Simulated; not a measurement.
# BaWN3: bonding charge in real space, part 2 of 3

For BaWN3 at its listed geometry, this session asks how the density differs from that of free atoms, which states sit where, how charge passes between sublattices, how compression changes the bonding charge and where an added electron goes.

DFT LDA, scalar-relativistic, plane waves, PAW.

## Step 6: The Ba sublattice alone

The atoms left keep their places in the same cell.

Contents of input.yaml:

```yaml
crystal:
  lattice:
    - [0.0, 3.93444, 0.0]
    - [-1.719545, 0.0, 6.345068]
    - [6.957056, -1.96722, 0.0]
  atoms:
    - { symbol: Ba, position: [0.60589, 0.31443, 0.21178] }
    - { symbol: Ba, position: [0.39411, 0.68557, 0.78822] }
basis:
  ecutwfc: 420
  fft_grid_basis: typed
kpoints:
  mp_grid: { grid: [8, 4, 8] }
hamiltonian:
  xc: lda
  pseudopotentials: { kind: paw }
scf:
  occupations: { method: gaussian, width: 0.1 }
output:
  forces: true
  stress: true
  eigenvalues: true
  bader: true
  write_density: true
  volumetric_format: npy
```

Started as:

```
$ dft run input.yaml --threads 2 --pin off --max-ram 4096MiB --backend cpu --events-out ev --progress --plain --runs-dir out
```

What it wrote, shortened:

```text
Warning: RAYON_NUM_THREADS=2 ignored (pool sized by the plan → 2); use --threads N
[...]
Pseudopotentials: kind: paw
Pseudopotential: Ba, paw, valence charge 10, recommended cutoff 420 eV (normal), Ba.paw
Functional definition: SPW92
[...]
Crystal: 2 atoms, lattice volume = 173.678 Å³
Basis set: ecut = 420 eV, 3381 PW (Γ)
Bands: 14, of which v1, the nominal top of the filled ones, is band 10 counted from 1 (9 counted from 0)
Symmetry: 4 space group operations
[...]
        0.000000       0.083885      -0.000000
        0.185284      -0.000000      -1.707801
  P = ⅓ Tr σ = -0.9993 GPa (-9.993 kbar)
--- Band table (eV; the first three rows and the last of 78) ---
  k-point 0: bands = ["-25.9751", "-25.9463", "-11.1881", "-11.1825", "-11.0316", "-10.9201", "-10.6699", "-10.6667", "1.0711", "3.1019", "3.3799", "3.6458", "3.8989", "4.6847"]
[...]
--- Bader charges: 2 sites ---
  site symbol  charge [e]  shift [e]
     0     Ba      0.0000     0.0000
     1     Ba      0.0000     0.0000
  estimated error of the sums over rays = 2.5e-4 e
```

It took 20 s on 2 threads of Arm Neoverse N1, shared host; peak memory 0.45 GiB.

## Step 7: The cell at 90 % of its volume

Fractional coordinates and the k mesh are kept.

Contents of input.yaml:

```yaml
crystal:
  lattice:
    - [0.0, 3.7986600544, 0.0]
    - [-1.6602024439, 0.0, 6.1260957986]
    - [6.7169637161, -1.8993300272, 0.0]
  atoms:
    - { symbol: Ba, position: [0.60589, 0.31443, 0.21178] }
    - { symbol: Ba, position: [0.39411, 0.68557, 0.78822] }
    - { symbol: W, position: [0.83953, 0.12064, 0.67906] }
    - { symbol: W, position: [0.16047, 0.87936, 0.32094] }
    - { symbol: "N", position: [0.14583, 0.59805, 0.29166] }
    - { symbol: "N", position: [0.85417, 0.40195, 0.70834] }
    - { symbol: "N", position: [0.03347, 0.94476, 0.06694] }
    - { symbol: "N", position: [0.30943, 0.02302, 0.61886] }
    - { symbol: "N", position: [0.69057, 0.97698, 0.38114] }
    - { symbol: "N", position: [0.96653, 0.05524, 0.93306] }
basis:
  ecutwfc: 420
  fft_grid_basis: typed
kpoints:
  mp_grid: { grid: [8, 4, 8] }
hamiltonian:
  xc: lda
  pseudopotentials: { kind: paw }
scf:
  occupations: { method: gaussian, width: 0.05 }
output:
  forces: true
  stress: true
  eigenvalues: true
  bader: true
  write_density: true
  volumetric_format: npy
  elf: true
```

Started as:

```
$ dft run input.yaml --threads 2 --pin off --max-ram 4096MiB --backend cpu --events-out ev --progress --plain --runs-dir out
```

What it wrote:

```text
Warning: RAYON_NUM_THREADS=2 ignored (pool sized by the plan → 2); use --threads N
[... 8 set-up lines as earlier in the session ...]
Crystal: 10 atoms, lattice volume = 156.310 Å³
Basis set: ecut = 420 eV, 3087 PW (Γ)
Bands: 49, of which v1, the nominal top of the filled ones, is band 39 counted from 1 (38 counted from 0)
[... 1 set-up line as earlier in the session ...]
Space group: C2/m (ITA 12), of the structure as read, at distance tolerance 5.4e-5 Å
k-points: 78 of 256
[... 10 set-up lines as earlier in the session ...]
Initial density: superposition of atomic densities (neutral atoms: chi_scale 0, normalization atom), corrected by the library's trained network
[... 2 set-up lines as earlier in the session ...]
SCF iter   1: F=—  HF=-34069.408363 eV  |F-HF|=—  |Δ(HF+E_count)|=         —  Δρ=9.24e-3  dr2=1.17e-1  ethr=1.77e-3  ⟨swp⟩=7.7  Hψ=18204  notcnv=0  defer=40
preconditioner: auto → Resta (q_TF=auto, 2.430 Å⁻¹)  ε∞=5.2  [insulator: Δε(μ)=1.329 eV  Ē_g=11.064 eV  σ=0.050 eV  W_gap=1.00  n_scr=40 (ndim 8)  ℏωp=22.6 eV  f_vac=0.023  D(μ)=0.00/eV (n_scr^D=0)  ε∞_Penn≈5.2]
SCF iter   2: F=—  HF=-34069.383824 eV  |F-HF|=—  |Δ(HF+E_count)|=   2.45e-2  Δρ=4.90e-3  dr2=2.92e-2  ethr=1.50e-4  ⟨swp⟩=2.5  Hψ=6460  notcnv=0  defer=264
SCF iter   3: F=—  HF=-34069.378445 eV  |F-HF|=—  |Δ(HF+E_count)|=   5.38e-3  Δρ=2.61e-3  dr2=1.55e-2  ethr=3.74e-5  ⟨swp⟩=2.0  Hψ=6605  notcnv=0  defer=264
SCF iter   4: F=—  HF=-34069.375980 eV  |F-HF|=—  |Δ(HF+E_count)|=   2.46e-3  Δρ=5.35e-4  dr2=5.60e-4  ethr=1.98e-5  ⟨swp⟩=2.0  Hψ=5153  notcnv=0  defer=264
SCF iter   5: F=—  HF=-34069.375958 eV  |F-HF|=—  |Δ(HF+E_count)|=   2.23e-5  Δρ=2.61e-4  dr2=2.45e-4  ethr=7.18e-7  ⟨swp⟩=2.1  Hψ=6057  notcnv=0  defer=264
SCF iter   6: F=—  HF=-34069.375920 eV  |F-HF|=—  |Δ(HF+E_count)|=   3.77e-5  Δρ=1.20e-4  dr2=2.33e-5  ethr=3.15e-7  ⟨swp⟩=2.0  Hψ=5283  notcnv=0  defer=264
SCF iter   7: F=—  HF=-34069.375918 eV  |F-HF|=—  |Δ(HF+E_count)|=   2.75e-6  Δρ=6.45e-5  dr2=8.49e-6  ethr=2.99e-8  ⟨swp⟩=2.0  Hψ=6095  notcnv=0  defer=264
SCF iter   8: F=—  HF=-34069.375917 eV  |F-HF|=—  |Δ(HF+E_count)|=   7.53e-7  Δρ=2.52e-5  dr2=1.22e-6  ethr=1.09e-8  ⟨swp⟩=2.0  Hψ=5065  notcnv=0  defer=264
SCF iter   9: F=—  HF=-34069.375917 eV  |F-HF|=—  |Δ(HF+E_count)|=   9.78e-8  Δρ=9.49e-6  dr2=1.72e-7  ethr=1.56e-9  ⟨swp⟩=2.0  Hψ=6330  notcnv=0  defer=264
SCF iter  10: F=-34069.375917 eV  HF=-34069.375917 eV  |F-HF|=5.38e-10  |Δ(HF+E_count)|=   1.09e-8  Δρ=1.74e-6  dr2=5.62e-9  ethr=1.28e-10  ⟨swp⟩=11.9  Hψ=18398  notcnv=0
SCF 1 converged in 10 iterations: F = -34069.375917 eV  dr2 = 5.62e-9
SCF converged after 10 iterations
Free energy (F): -34069.375917 eV
Harris-Foulkes:  -34069.375917 eV  (|F-HF|=5.38e-10)
Internal energy: -34069.375917 eV  (E = F + TS)
E sigma→0 (E₀):  -34069.375917 eV
Fermi energy:    11.627509 eV
--- Per-component energies (eV) ---
  E_band       = -458.144439
  E_kinetic    = 2037.627923
  E_local      = -5090.422229  (includes V_loc(G=0)·N_el)
  E_nonlocal   = 417.322611
  E_hartree    = 1922.654985
  E_xc         = -1223.545778
  E_vxc        = -1209.041228  (∫ρ·V_xc dr)
  E_paw        = -27444.411941  (= ΣΔE_a)
  E_vpaw       = -458.942074  (= ΣTr[D̂ρ^β])
  E_aug_tail   = 0.000396  (compensation charges beyond the density's cutoff)
  E_ewald      = -4690.213484
  E_core_change = 1.611601  (= ΣΔE_core)
  E_smearing   = -0.000000  (= −TS)
  E_closure    = 0.000000  (closes the sum)
  Σ components = -34069.375917   (vs F -34069.375917, Δ=0.00e0)
--- Forces (eV/Å), atoms counted from 1 ---
  atom   1  Ba    -0.07862451    -0.00000000    -0.02333904
  atom   2  Ba     0.07862451     0.00000000     0.02333904
  atom   3  W      0.04797067    -0.00000000    -0.75979679
  atom   4  W     -0.04797067     0.00000000     0.75979679
  atom   5  N      0.31087382    -0.00000000    -1.88787002
  atom   6  N     -0.31087382     0.00000000     1.88787002
  atom   7  N      0.05267399    -0.00000000    -0.23435644
  atom   8  N      0.64133078     0.00000000     0.04810899
  atom   9  N     -0.64133078    -0.00000000    -0.04810899
  atom  10  N     -0.05267399     0.00000000     0.23435644
  max |Σ_I F_I| component: 5.55e-17 eV/Å
--- Stress (GPa, compression-positive) ---
        9.878963      -0.000000      -1.602704
       -0.000000       5.410751       0.000000
       -1.602705       0.000000       9.254455
  P = ⅓ Tr σ = 8.1814 GPa (81.814 kbar)
--- Band table (eV; the first three rows and the last of 78) ---
  k-point 0: bands = ["-63.3291", "-63.3164", "-27.9294", "-27.8844", "-27.8573", "-27.7139", "-27.6834", "-27.5814", "-15.8693", "-15.7893", "-9.4247", "-4.3860", "-3.2229", "-2.7370", "-2.5326", "-1.2904", "-1.2137", "-0.7501", "-0.6613", "-0.6261", "-0.0991", "0.0883", "3.2591", "4.7613", "4.8537", "4.8865", "5.5262", "6.0257", "7.2277", "7.2614", "7.5804", "7.9610", "8.0753", "8.1230", "8.7700", "9.6018", "9.7003", "9.9086", "10.7935", "12.2584", "12.8332", "13.4939", "13.6990", "14.1751", "14.6113", "14.7548", "15.2648", "15.2976", "15.9461"]
  k-point 1: bands = ["-63.3291", "-63.3164", "-27.9293", "-27.8846", "-27.8571", "-27.7140", "-27.6834", "-27.5814", "-15.8666", "-15.7917", "-9.4236", "-4.4108", "-3.2264", "-2.7359", "-2.5382", "-1.2822", "-1.1701", "-0.7580", "-0.6525", "-0.5939", "-0.1152", "0.0866", "3.2300", "4.7489", "4.8577", "4.8677", "5.5336", "6.0579", "7.1586", "7.1982", "7.5883", "7.9659", "8.0806", "8.2027", "8.7922", "9.5529", "9.6218", "9.9485", "10.8556", "12.2760", "12.8599", "13.5280", "13.6729", "14.1923", "14.6176", "14.8747", "15.2717", "15.3677", "15.9095"]
  k-point 2: bands = ["-63.3291", "-63.3164", "-27.9291", "-27.8850", "-27.8567", "-27.7142", "-27.6835", "-27.5814", "-15.8592", "-15.7984", "-9.4209", "-4.4684", "-3.2347", "-2.7339", "-2.5502", "-1.2407", "-1.0953", "-0.7730", "-0.6352", "-0.5039", "-0.1531", "0.0770", "3.1608", "4.7262", "4.7991", "4.8942", "5.5502", "6.1042", "7.0221", "7.0747", "7.6207", "7.9632", "8.0860", "8.3690", "8.8494", "9.4588", "9.4762", "10.0177", "10.9360", "12.3185", "12.8886", "13.5879", "13.7830", "14.2880", "14.6355", "15.0669", "15.2912", "15.4971", "15.8147"]
  k-point 77: bands = ["-63.3221", "-63.3221", "-27.8757", "-27.8745", "-27.8660", "-27.8656", "-27.6300", "-27.6297", "-15.7001", "-15.6994", "-9.4346", "-3.2765", "-3.1379", "-2.9224", "-2.7962", "-1.3577", "-1.0162", "-0.9434", "-0.7827", "-0.6636", "-0.5707", "-0.1895", "3.3050", "4.1781", "4.6654", "5.0737", "5.4328", "6.1947", "6.5405", "6.7837", "7.1036", "7.7993", "7.8705", "7.9753", "8.3929", "9.4120", "9.5136", "10.1908", "10.7080", "12.8726", "12.9511", "14.0602", "14.1885", "14.5412", "14.6108", "14.7786", "15.1800", "15.2458", "16.1641"]
--- Bader charges: 10 sites ---
  site symbol  charge [e]  shift [e]
     0     Ba      1.4249     0.0000
     1     Ba      1.4249     0.0000
     2      W      2.2981     0.0061
     3      W      2.2981     0.0061
     4      N     -1.3652     0.0028
     5      N     -1.3652     0.0028
     6      N     -0.8904     0.0017
     7      N     -1.4673     0.0016
     8      N     -1.4673     0.0016
     9      N     -0.8904     0.0017
  estimated error of the sums over rays = 4.5e-4 e
```

Wall time 2.3 min (2 threads of Arm Neoverse N1, shared host); peak memory 0.69 GiB.

Deformation density at this volume.

Deformation density in a lattice plane of the grid's cell (edges 6.35 and 6.98 Å, at 0.146 of the third edge), which holds W and N.

Values in 10⁻³ e/Å³, 12 rows by 10 columns:
```
 -23.52   75.36   15.79  -24.03  -18  -14.59  -16.71   -8.38   -1.06  -25.94
  20.19    4.65  -56.93  -23.34   10.02   17.91   -3.66    0.16    7.50   -9.36
  -4.81  -44.95  -94.70   -3.33   28.45   32.27  -18.99   20.46   14.95   -8.41
 138.53  145.63  -40.21   -8.19    6.44    2.11   -5.94    7.83   -4.94   21.57
 128.35   93.42  -20.71  -22.29  -18.95  -19.81  -11.90  -15.03  -11.99   46.64
 104.07    3.97  -29.55  -29.62  -28.21  -19.55   -3.50   -7.01  -39.34   24.26
 -85.90  -65.15  -39.29  -32.86  -21.99   15.83   46.26   73.02 -121.86 -120.16
  51.06  -66.90  -37.29  -30.83    3.74  106.19   25.48  367.46 -139.07  -41.44
  -4.45  -10.79  -29.79  -26.22   32.60  197.18   37.37  261.78  -87.23 -120.07
 204.75    4.96  -30.66  -23.69   12.23   59.52   39.06   -1.96  -91.94  107.24
 -34.11  -29.14   -7.64  -15.97  -16.47   -8.62  -13.84  -24.81   36.05  199.62
  19.78   -2.24   38.10  -13.82  -25.77  -24.94  -25.77  -13.82   38.10   -2.24
```
Columns run along the first of these edges and rows up along the second, over one cell in 10 and 12 even steps from the bottom left corner. Atoms in the plane (fractional): W at (0.88, 0.32), N at (0.60, 0.29).

> Describe the bonding charge.

N–N (1.28 Å): Δρ is +0.49 e/Å³ at the midpoint, where it peaks: a build-up of bond charge, the mark of a shared pair. N–W (1.74 Å): Δρ is +0.21 e/Å³ at the midpoint. Ba–N (2.57 Å): Δρ is +0.02 e/Å³ at the midpoint, so little bond charge builds up halfway. The rearranged charge, half the integral of |Δρ|, is about 0.29 e an atom. Bader charges: Ba +1.43, W +2.30 and N −1.47 to −0.89 e.

> Metal or insulator at this level?

It is gapped, with a Kohn–Sham gap of 1.3 eV on the k-point mesh.

(Part 2 of 3 ends here.)
